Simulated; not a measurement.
# Eu2HfTiO6 (Fm-3m): the equilibrium volume, part 2 of 2

At what volume is Eu2HfTiO6 (Fm-3m) free of pressure?

DFT PBEsol+U (U_eff = 7 eV on Eu 4f, 4 eV on Ti 3d), scalar-relativistic, plane waves, PAW. The steps go on from the part before.

## Step 3: Full relaxation

File input.yaml:

```yaml
crystal:
  lattice:
    - [0.0, 4.05463442, 4.05463442]
    - [4.05463442, 0.0, 4.05463442]
    - [4.05463442, 4.05463442, 0.0]
  atoms:
    - { symbol: Eu, position: [0.25, 0.25, 0.25], spin: 7.55 }
    - { symbol: Eu, position: [0.75, 0.75, 0.75], spin: 7.55 }
    - { symbol: Hf, position: [0.0, 0.0, 0.0] }
    - { symbol: O, position: [0.74507464, 0.25492536, 0.25492536] }
    - { symbol: O, position: [0.25492536, 0.74507464, 0.74507464] }
    - { symbol: O, position: [0.25492536, 0.74507464, 0.25492536] }
    - { symbol: O, position: [0.74507464, 0.25492536, 0.74507464] }
    - { symbol: O, position: [0.25492536, 0.25492536, 0.74507464] }
    - { symbol: O, position: [0.74507464, 0.74507464, 0.25492536] }
    - { symbol: Ti, position: [0.5, 0.5, 0.5] }
basis:
  ecutwfc: 420
kpoints:
  mp_grid: { grid: [6, 6, 6] }
hamiltonian:
  xc: pbesol
  hubbard:
    sites:
      - { species: Eu, l: f, u_eff: 7.0 }
      - { species: Ti, l: d, u_eff: 4.0 }
scf:
  occupations: { method: gaussian, width: 0.02 }
  lower_state_search: "off"
output:
  forces: true
  stress: true
  eigenvalues: true
  populations: true
  hubbard: { sites: [{ species: Eu, l: f }] }
magnetization:
  spin_polarized: true
relax:
  adjacent_minimum: "off"
  f_tol: 0.005
  max_steps: 80
  cell: { stress_tol: 0.05 }
```

Run with:

```bash
dft run input.yaml --threads 8 --pin off --max-ram 14336MiB --backend cpu --events-out ev --progress --plain --runs-dir out
```

What it wrote:

```text
Warning: RAYON_NUM_THREADS=8 ignored (pool sized by the plan → 8); use --threads N
Eu: projections on atomic orbitals take those of the free atom [Kr 4d10] 4f7 5s2 5p6 5d0 6s2, of charge +0.00 (hamiltonian.pseudopotentials.projection_atoms); the dataset's partial waves leave at most 1.0e-3 of an orbital's norm unspanned inside its sphere
Hf: projections on atomic orbitals take those of the free atom [Kr 4d10] 4f14 5s2 5p6 5d2 6s2, of charge +0.00 (hamiltonian.pseudopotentials.projection_atoms); the dataset's partial waves leave at most 4.9e-5 of an orbital's norm unspanned inside its sphere
O: projections on atomic orbitals take those of the free atom [He] 2s2 2p4, of charge +0.00 (hamiltonian.pseudopotentials.projection_atoms); the dataset's partial waves leave at most 1.9e-8 of an orbital's norm unspanned inside its sphere
Ti: projections on atomic orbitals take those of the free atom [Ne] 3s2 3p6 3d2 4s2, of charge +0.00 (hamiltonian.pseudopotentials.projection_atoms); the dataset's partial waves leave at most 4.1e-7 of an orbital's norm unspanned inside its sphere
Engine: dft, aarch64-unknown-linux-gnu
Pseudopotentials: kind: paw
Pseudopotential: Eu, paw, valence charge 17, recommended cutoff 420 eV (normal), Eu.paw
Pseudopotential: Hf, paw, valence charge 26, recommended cutoff 420 eV (normal), Hf.paw
Pseudopotential: O, paw, valence charge 6, recommended cutoff 420 eV (normal), O.paw
Pseudopotential: Ti, paw, valence charge 12, recommended cutoff 420 eV (normal), Ti.paw
Functional definition: PBEsol
  exchange = pbesol_x
  correlation = pbesol_c
Crystal: 10 atoms, lattice volume = 133.317 Å³
Basis set: ecut = 420 eV, 2637 PW (Γ), exchange–correlation on 80×80×80 points (8 copies of the dense FFT grid, shifted against one another)
Bands: 74, of which v1, the nominal top of the filled ones, is band 54 counted from 1 (53 counted from 0)
Symmetry: 48 space group operations
Space group: Fm-3m (ITA 225), of the structure as read, at distance tolerance 5.1e-5 Å
Magnetic group: BNS 225.116 (UNI 1618), of the structure as read, at distance tolerance 5.1e-5 Å
k-points: 16 of 216
Non-local potential: Eu, projectors of the file, l = 0: 3, l = 1: 2, l = 2: 2, l = 3: 3
Non-local potential: Hf, projectors of the file, l = 0: 3, l = 1: 2, l = 2: 2, l = 3: 3
Non-local potential: O, projectors of the file, l = 0: 2, l = 1: 2, l = 2: 1
Non-local potential: Ti, projectors of the file, l = 0: 3, l = 1: 2, l = 2: 3, l = 3: 1
PAW form: soft (Blöchl's): semilocal exchange-correlation on the pseudo side does not see the compensation charge
PAW frozen core: Eu, regenerated for the run's functional, and the local potential with it (the file was generated under x = pbe(κ = 0.804, μ = 0.2195149727645171), c = pbe(β = 0.06672455060314922))
PAW frozen core: Hf, regenerated for the run's functional, and the local potential with it (the file was generated under x = pbe(κ = 0.804, μ = 0.2195149727645171), c = pbe(β = 0.06672455060314922))
PAW frozen core: O, regenerated for the run's functional, and the local potential with it (the file was generated under x = pbe(κ = 0.804, μ = 0.2195149727645171), c = pbe(β = 0.06672455060314922))
PAW frozen core: Ti, regenerated for the run's functional, and the local potential with it (the file was generated under x = pbe(κ = 0.804, μ = 0.2195149727645171), c = pbe(β = 0.06672455060314922))
PAW one-centre angular grid: Eu, 590 points (default); XC on 64 Gauss nodes
PAW one-centre angular grid: Hf, 590 points (default); XC on 64 Gauss nodes
PAW one-centre angular grid: O, 110 points (default); XC on 64 Gauss nodes
PAW one-centre angular grid: Ti, 590 points (default); XC on 64 Gauss nodes
Initial density: superposition of atomic densities (chi_scale 0.1, normalization cell, long waves kept (reshape's long-wave potential 0.04 eV rms))
Starting moments: Σ|m| = 15.1 μB on 2 of 10 sites
Initial wavefunctions: pseudopotential atomic-orbital guess
Functional: x = pbesol(κ = 0.804, μ = 0.12345679012345678), c = pbesol(β = 0.046)
SCF iter   1: F=—  HF=-38783.531275 eV  |F-HF|=—  |Δ(HF+E_count)|=         —  Δρ=2.25e-1 (↑2.25e-1 ↓1.91e-1)  dr2=3.93e1  dr2_m=4.92e1  M=14.000 μB ∫|m|=14.351 μB  β_m=1.00  ethr=3.10e-3  ⟨swp⟩=6.6  Hψ=8412  notcnv=0  defer=25
preconditioner: auto → Resta (q_TF=auto, 2.634 Å⁻¹)  ε∞=4.8  [insulator: Δε(μ)=0.098 eV  Ē_g=15.460 eV  σ=0.020 eV  W_gap=1.00  n_scr=50 (ndim 8)  ℏωp=30.2 eV  f_vac=0.000  D(μ)=0.00/eV (n_scr^D=0)  ε∞_Penn≈4.8]
spin=Collinear: Resta preconditioning applied to the charge; magnetization (m = ρ↑ − ρ↓) channel mixes plain (no charge-response kernel on spin).
SCF iter   2: F=—  HF=-38765.479779 eV  |F-HF|=—  |Δ(HF+E_count)|=    1.81e1  Δρ=4.72e-2 (↑4.72e-2 ↓3.38e-2)  dr2=9.42e0  dr2_m=8.24e-1  M=14.000 μB ∫|m|=14.266 μB  β_m=1.00  ethr=3.10e-3  ⟨swp⟩=3.5  Hψ=6034  notcnv=0  defer=220
SCF iter   3: F=—  HF=-38768.554280 eV  |F-HF|=—  |Δ(HF+E_count)|=    3.07e0  Δρ=1.71e-2 (↑1.71e-2 ↓1.52e-2)  dr2=1.85e0  dr2_m=2.13e-2  M=14.000 μB ∫|m|=14.223 μB  β_m=1.00  ethr=3.10e-3  ⟨swp⟩=4.1  Hψ=5867  notcnv=0  defer=215
SCF iter   4: F=—  HF=-38773.327814 eV  |F-HF|=—  |Δ(HF+E_count)|=    4.77e0  Δρ=7.78e-3 (↑6.98e-3 ↓7.78e-3)  dr2=2.93e-1  dr2_m=6.30e-3  M=14.000 μB ∫|m|=14.233 μB  β_m=1.00  ethr=1.71e-3  ⟨swp⟩=3.2  Hψ=5218  notcnv=0  defer=234
SCF iter   5: F=—  HF=-38776.618669 eV  |F-HF|=—  |Δ(HF+E_count)|=    3.29e0  Δρ=5.57e-3 (↑4.57e-3 ↓5.57e-3)  dr2=1.14e-1  dr2_m=2.18e-3  M=14.000 μB ∫|m|=14.233 μB  β_m=0.30  ethr=2.71e-4  ⟨swp⟩=4.1  Hψ=4968  notcnv=0  defer=224
Mixer restart at iter 5: flushing history
spin-set hold released at iteration 5 (site moments contracting): the magnetisation degrees of freedom join the quasi-Newton model from the next iteration; the mixer history was flushed
SCF iter   6: F=—  HF=-38777.888962 eV  |F-HF|=—  |Δ(HF+E_count)|=    1.27e0  Δρ=5.22e-3 (↑3.48e-3 ↓5.22e-3)  dr2=7.34e-2  dr2_m=4.61e-3  M=14.000 μB ∫|m|=14.232 μB  β_m=0.64  ethr=1.05e-4  ⟨swp⟩=2.7  Hψ=4589  notcnv=0  defer=238
SCF iter   7: F=—  HF=-38779.107199 eV  |F-HF|=—  |Δ(HF+E_count)|=    1.22e0  Δρ=3.42e-3 (↑3.42e-3 ↓1.67e-3)  dr2=1.43e-2  dr2_m=5.60e-3  M=14.000 μB ∫|m|=14.222 μB  β_m=0.59  ethr=6.80e-5  ⟨swp⟩=3.5  Hψ=4621  notcnv=0  defer=238
SCF iter   8: F=—  HF=-38779.103419 eV  |F-HF|=—  |Δ(HF+E_count)|=   3.78e-3  Δρ=1.04e-3 (↑1.04e-3 ↓9.88e-4)  dr2=9.50e-4  dr2_m=9.69e-4  M=14.000 μB ∫|m|=14.226 μB  β_m=0.71  ethr=1.32e-5  ⟨swp⟩=2.7  Hψ=4394  notcnv=0  defer=236
SCF iter   9: F=—  HF=-38779.104916 eV  |F-HF|=—  |Δ(HF+E_count)|=   1.50e-3  Δρ=3.11e-4 (↑2.41e-4 ↓3.11e-4)  dr2=2.18e-4  dr2_m=5.37e-5  M=14.000 μB ∫|m|=14.227 μB  β_m=0.82  ethr=8.80e-7  ⟨swp⟩=2.0  Hψ=4037  notcnv=0  defer=236
SCF iter  10: F=—  HF=-38779.105063 eV  |F-HF|=—  |Δ(HF+E_count)|=   1.47e-4  Δρ=2.61e-4 (↑2.61e-4 ↓1.94e-4)  dr2=2.06e-4  dr2_m=1.05e-5  M=14.000 μB ∫|m|=14.227 μB  β_m=0.66  ethr=2.02e-7  ⟨swp⟩=2.0  Hψ=3860  notcnv=0  defer=236
SCF iter  11: F=—  HF=-38779.105013 eV  |F-HF|=—  |Δ(HF+E_count)|=   5.03e-5  Δρ=3.89e-5 (↑3.89e-5 ↓3.50e-5)  dr2=7.76e-6  dr2_m=1.46e-7  M=14.000 μB ∫|m|=14.228 μB  β_m=0.83  ethr=1.91e-7  ⟨swp⟩=2.2  Hψ=3267  notcnv=0  defer=236
SCF iter  12: F=—  HF=-38779.105018 eV  |F-HF|=—  |Δ(HF+E_count)|=   5.70e-6  Δρ=1.48e-5 (↑1.27e-5 ↓1.48e-5)  dr2=1.42e-6  dr2_m=3.97e-9  M=14.000 μB ∫|m|=14.228 μB  β_m=0.78  ethr=7.19e-9  ⟨swp⟩=2.0  Hψ=3897  notcnv=0  defer=236
SCF iter  13: F=—  HF=-38779.105018 eV  |F-HF|=—  |Δ(HF+E_count)|=   1.97e-7  Δρ=7.81e-6 (↑7.81e-6 ↓6.93e-6)  dr2=2.26e-7  dr2_m=5.09e-9  M=14.000 μB ∫|m|=14.228 μB  β_m=0.75  ethr=1.31e-9  ⟨swp⟩=2.1  Hψ=3630  notcnv=0  defer=236
SCF iter  14: F=-38779.105018 eV  HF=-38779.105018 eV  |F-HF|=7.55e-8  |Δ(HF+E_count)|=   2.27e-9  Δρ=3.14e-6 (↑3.14e-6 ↓2.60e-6)  dr2=3.75e-8  dr2_m=1.53e-9  M=14.000 μB ∫|m|=14.228 μB  ethr=9.26e-11  ⟨swp⟩=15.2  Hψ=12883  notcnv=0
SCF 1 converged in 14 iterations: F = -38779.105018 eV  dr2 = 3.75e-8
relax step   1: F+E_penalty+E_count = -38779.10501814 eV  Δ(F+E_penalty+E_count) = +0.000e0 eV  max|allowed force component| = 3.454e-1 eV/Å  Δτ_max = 0.0000 Å  P = -6.489 GPa  Ω = 133.317 Å³  (14 SCF iters, dr2 threshold 1.00e-7 eV, accepted)
[... from here on, the SCF cycles and remarks between the steps are left out ...]
relax step   2: F+E_penalty+E_count = -38779.23954019 eV  Δ(F+E_penalty+E_count) = -1.345e-1 eV  max|allowed force component| = 2.555e-1 eV/Å  Δτ_max = 0.0047 Å  P = +1.259 GPa  Ω = 127.433 Å³  energy of the carried Pulay correction = +2.447e-2 eV  (9 SCF iters, dr2 threshold 1.00e-6 eV, accepted)
relax step   3: F+E_penalty+E_count = -38779.24346566 eV  Δ(F+E_penalty+E_count) = -3.925e-3 eV  max|allowed force component| = 2.257e-2 eV/Å  Δτ_max = 0.0052 Å  P = -0.029 GPa  Ω = 128.269 Å³  energy of the carried Pulay correction = +2.093e-2 eV  (6 SCF iters, dr2 threshold 1.00e-6 eV, accepted)
relax step   4: F+E_penalty+E_count = -38779.24361481 eV  Δ(F+E_penalty+E_count) = -1.492e-4 eV  max|allowed force component| = 2.316e-4 eV/Å  Δτ_max = 0.0006 Å  P = +0.002 GPa  Ω = 128.243 Å³  energy of the carried Pulay correction = +2.104e-2 eV  (4 SCF iters, dr2 threshold 3.18e-8 eV, accepted)
relax step   5: F+E_penalty+E_count = -38779.22597502 eV  Δ(F+E_penalty+E_count) = +1.764e-2 eV  max|allowed force component| = 1.503e-3 eV/Å  Δτ_max = 0.0000 Å  P = -0.216 GPa  Ω = 128.243 Å³  stress off target by 2.16e-1 GPa  SCF on the basis re-selected at this cell (its energy is not comparable with the rows above)  (8 SCF iters)
relax step   6: F+E_penalty+E_count = -38779.22671218 eV  Δ(F+E_penalty+E_count) = -7.372e-4 eV  max|allowed force component| = 3.322e-4 eV/Å  Δτ_max = 0.0000 Å  P = -0.001 GPa  Ω = 128.093 Å³  energy of the carried Pulay correction = +6.360e-4 eV  (5 SCF iters, dr2 threshold 1.16e-7 eV, accepted)
relax step   7: F+E_penalty+E_count = -38779.22631687 eV  Δ(F+E_penalty+E_count) = +3.953e-4 eV  max|allowed force component| = 3.389e-4 eV/Å  Δτ_max = 0.0000 Å  P = -0.005 GPa  Ω = 128.093 Å³  stress off target by 5.18e-3 GPa  SCF on the basis re-selected at this cell (its energy is not comparable with the rows above)  (6 SCF iters)
basis re-selected at this cell: Δ(F+E_penalty+E_count) = +3.953e-4 eV, ΔP = -0.004 GPa vs the last step (what re-selecting the basis moved, of the pressure what is left beyond the Pulay correction that the steps carried, after the strain that the cell walked since its last selection, with what the two solves' SCF thresholds leave and, on support functions, any second-order correction that the steps lacked; it is no measure of the basis error at this ecutwfc). This SCF's stress stands 5.18e-3 GPa from its target on what of the cell is left free (relax.cell.stress_tol is 5.00e-2 GPa) and its largest allowed force component is 3.39e-4 eV/Å (relax.f_tol is 5.00e-3 eV/Å): within both
SCF converged after 6 iterations
Magnetization: 14.0000 μB (61.0000 up, 47.0000 down)
Absolute magnetization: 14.2250 μB (∫|ρ↑−ρ↓|, with the PAW one-centre terms)
Spin contamination: 0.0133 ħ² per cell (⟨S²⟩ above its minimum at these occupations)
Per-site moments (μB) at R_I (Å): [(6.8568613777453375, 1.1671898595954067), (6.85686137774534, 1.1671898595954062), (0.0030093710397141606, 0.8457413177951266), (-0.0184342380607879, 0.8046587697005444), (-0.018434238060788803, 0.8046587697005446), (-0.018434238060787835, 0.8046587697005444), (-0.018434238060787422, 0.8046587697005446), (-0.018434238060787395, 0.8046587697005444), (-0.018434238060787207, 0.8046587697005442), (0.008631824090372256, 0.8046587697005442)]
Free energy (F): -38779.226317 eV
Harris-Foulkes:  -38779.226317 eV  (|F-HF|=1.46e-11)
Internal energy: -38779.226317 eV  (E = F + TS)
E sigma→0 (E₀):  -38779.226317 eV
Fermi energy:    13.793427 eV
--- Per-component energies (eV) ---
  E_band       = -48.726079
  E_kinetic    = 2445.018818
  E_local      = -11904.500543  (includes V_loc(G=0)·N_el)
  E_nonlocal   = 28.608459
  E_hartree    = 5104.561182
  E_xc         = -1185.426929
  E_vxc        = -1356.097449  (∫ρ·V_xc dr)
  E_hubbard    = 3.499468  (on-site DFT+U / exact-exchange correction)
  E_vhub       = -46.282584  (the Hubbard potential's part of the band-sum identity)
  E_paw        = -21327.438786  (= ΣΔE_a)
  E_vpaw       = 575.390076  (= ΣTr[D̂ρ^β])
  E_aug_tail   = 0.014923  (compensation charges beyond the density's cutoff)
  E_ewald      = -11946.338773
  E_core_change = 2.775866  (= ΣΔE_core)
  E_smearing   = -0.000000  (= −TS)
  E_closure    = -0.000000  (closes the sum)
  Σ components = -38779.226317   (vs F -38779.226317, Δ=0.00e0)
--- Forces (eV/Å), atoms counted from 1 ---
  atom   1  Eu     0.00000000     0.00000000     0.00000000
  atom   2  Eu    -0.00000000    -0.00000000     0.00000000
  atom   3  Hf     0.00000000    -0.00000000    -0.00000000
  atom   4  O     -0.00033890     0.00000000     0.00000000
  atom   5  O      0.00033890     0.00000000     0.00000000
  atom   6  O      0.00000000    -0.00033890     0.00000000
  atom   7  O     -0.00000000     0.00033890    -0.00000000
  atom   8  O      0.00000000    -0.00000000    -0.00033890
  atom   9  O     -0.00000000    -0.00000000     0.00033890
  atom  10  Ti     0.00000000    -0.00000000    -0.00000000
  max |Σ_I F_I| component: 3.56e-18 eV/Å
--- Stress (GPa, compression-positive) ---
       -0.005184      -0.000000      -0.000000
       -0.000000      -0.005184      -0.000000
       -0.000000      -0.000000      -0.005184
  P = ⅓ Tr σ = -0.0052 GPa (-0.052 kbar)
--- Band table (eV; the first three rows and the last of 32) ---
  k-point 0 ↑: bands = ["-47.7383", "-45.0060", "-25.8599", "-25.8309", "-21.3566", "-21.3566", "-21.3566", "-16.7102", "-16.7102", "-16.7102", "-5.2053", "-4.9070", "-4.9070", "-4.9070", "-4.7155", "-4.7155", "-4.7155", "-4.2680", "-4.2680", "-3.7123", "-3.7123", "-3.7123", "2.4518", "2.4558", "2.4558", "2.4558", "2.4694", "2.4694", "2.4694", "7.1962", "7.9050", "7.9050", "8.3774", "8.3774", "8.3774", "9.3891", "9.3891", "9.3891", "10.4718", "10.4718", "10.4718", "11.5063", "11.5063", "11.5063", "11.6500", "11.6500", "11.6500", "12.1955", "12.1955", "12.1955", "12.2702", "12.3836", "12.4400", "12.4400", "12.4400", "12.7273", "12.7273", "12.7273", "12.7967", "12.7967", "12.7967", "14.7902", "14.7902", "14.7902", "16.3796", "16.3796", "16.8181", "17.5587", "17.5587", "17.8358", "17.8358", "17.8358", "18.0463", "18.0463"]
[... 3 lines left out ...]
Occupation matrices written to <dir>
--- Relaxed structure (5 steps of the walk, 5 accepted, 2 SCFs on fresh bases) ---
  F+E_penalty+E_count = -38779.22631687 eV   max|allowed force component| = 3.389e-4 eV/Å   (the final SCF, on the basis selected at the relaxed cell)
  cell:  # Å, volume = 128.0931 Å³
    - [-7.5793658989321915e-34, 4.000969909080415, 4.000969909080415]
    - [4.000969909080415, -2.5476860164477946e-34, 4.000969909080415]
    - [4.000969909080415, 4.000969909080415, -6.050754289063514e-34]
  atoms:
    - { symbol: Eu, position: [0.25, 0.25, 0.25] }
    - { symbol: Eu, position: [0.7500000000000001, 0.7500000000000001, 0.7500000000000001] }
    - { symbol: Hf, position: [-4.019330034980734e-20, -2.1433641454730687e-20, 4.1780977494586583e-23] }
    - { symbol: O, position: [0.743776880465857, 0.256223119534143, 0.256223119534143] }
    - { symbol: O, position: [0.256223119534143, 0.743776880465857, 0.7437768804658571] }
    - { symbol: O, position: [0.256223119534143, 0.743776880465857, 0.256223119534143] }
    - { symbol: O, position: [0.743776880465857, 0.256223119534143, 0.7437768804658571] }
    - { symbol: O, position: [0.256223119534143, 0.256223119534143, 0.743776880465857] }
    - { symbol: O, position: [0.743776880465857, 0.743776880465857, 0.256223119534143] }
    - { symbol: Ti, position: [0.5, 0.5, 0.5] }
--- Löwdin populations: 10 sites ---
  site symbol       q [e]    m [muB]
     0     Eu     16.4096     7.0335
     1     Eu     16.4096     7.0335
     2     Hf     24.7285     0.0152
     3      O      6.6207    -0.0173
     4      O      6.6207    -0.0173
     5      O      6.6207    -0.0173
     6      O      6.6207    -0.0173
     7      O      6.6207    -0.0173
     8      O      6.6207    -0.0173
     9     Ti     10.4726     0.0177
  spilling = 0.002364 (of n_electrons = 108.000000)
--- Occupation matrices: 2 shells (run DFT+U table (all-electron-ortho-atomic); ε = 1.30e-5) ---
  Eu0 f_4F: site group Td (-43m)
  Eu0 f_4F up     Tr n = 6.9835  λ = 0.993 0.998 0.998 0.998 0.999 0.999 0.999  [xyz 1.00 (A2u 1.00) A1(1.00) | 3× z3 0.33 (T1u 1.00) T2(1.00) | 3× z(x2-y2) 0.33 (T2u 1.00) T1(1.00)]
  Eu0 f_4F dn     Tr n = 0.0173  λ = 0.001 0.001 0.001 0.002 0.004 0.004 0.004  [3× z3 0.33 (T1u 1.00) T2(1.00) | xyz 1.00 (A2u 1.00) A1(1.00) | 3× z(x2-y2) 0.33 (T2u 1.00) T1(1.00)]
  Eu1 f_4F: site group Td (-43m)
  Eu1 f_4F up     Tr n = 6.9835  λ = 0.993 0.998 0.998 0.998 0.999 0.999 0.999  [xyz 1.00 (A2u 1.00) A1(1.00) | 3× z3 0.33 (T1u 1.00) T2(1.00) | 3× z(x2-y2) 0.33 (T2u 1.00) T1(1.00)]
  Eu1 f_4F dn     Tr n = 0.0173  λ = 0.001 0.001 0.001 0.002 0.004 0.004 0.004  [3× z3 0.33 (T1u 1.00) T2(1.00) | xyz 1.00 (A2u 1.00) A1(1.00) | 3× z(x2-y2) 0.33 (T2u 1.00) T1(1.00)]
  Tr n, λ and their labels are of the run-group-symmetrised matrices; stabiliser: 48 of 96 elements of G0×{1,Θ} (closed), max defect 5.9e-15 at τ = 2.8e-6
```

Run time: 28 s. Hardware: 8 threads of Arm Neoverse V2, shared host; peak memory 1.1 GiB.

How the relaxation went:

```
step  energy from step 1 (meV/atom)  largest force component (eV/Å)  pressure (GPa)  volume (Å³/atom)
   1                            0.0                           0.345           -6.49            13.332
   2                          -13.5                           0.255            1.26            12.743
   3                          -13.8                           0.023           -0.03            12.827
   4                          -13.9                           0.000            0.00            12.824
   5                          -12.1                           0.002           -0.22            12.824
   6                          -12.2                           0.000            0.00            12.809
   7                          -12.1                           0.000           -0.01            12.809
```

Step 1 is the start. Step 5 repeats a cell on a basis chosen anew, so the energy can jump there without a move. Step 7 repeats the geometry before it on a plane-wave basis chosen anew for the final cell, which leaves the energy as it was. The run keeps the 48 symmetry operations that it found, so it can't reach a distortion that breaks them.

Result: volume 12.809 Å³/atom, pressure -0.01 GPa, mesh gap 1.99 eV, spin moments in the atoms' spheres Eu 6.86 μB.

## Step 4: The cell, before and after

How the cell compares, before and after:

| cell as typed | before | after | change |
| --- | --- | --- | --- |
| a (Å) | 5.734 | 5.658 | -1.3 % |
| b (Å) | 5.734 | 5.658 | -1.3 % |
| c (Å) | 5.734 | 5.658 | -1.3 % |
| volume (Å³/atom) | 13.332 | 12.809 | -3.9 % |
| shortest distance (Å) | 1.987 | 1.951 | -1.8 % |
| space group | Fm-3m | Fm-3m | same |

## Step 5: Outcome

This closing draws on all 2 parts. Changes of volume or cell count from the first structure of part 1.

| quantity | value |
| --- | --- |
| volume | 12.809 Å³/atom |
| pressure | -0.01 GPa |
| conventional cell | a = 8.002 Å, b = 8.002 Å, c = 8.002 Å, α = 90.00°, β = 90.00°, γ = 90.00° |
| gap on the mesh | 1.99 eV |
| spin moments in spheres | Eu 6.86 μB |

In words: Over the 2 runs shown the cell moved from 13.33 to 12.81 Å³/atom, a change of -3.9 %, where the pressure is zero within 0.01 GPa. Open d and f shells can converge to several self-consistent states; these numbers belong to the ones reached here. Spin–orbit coupling is left out, though the cell holds Hf; in elements this heavy it can shift levels and gaps by tenths of an eV.
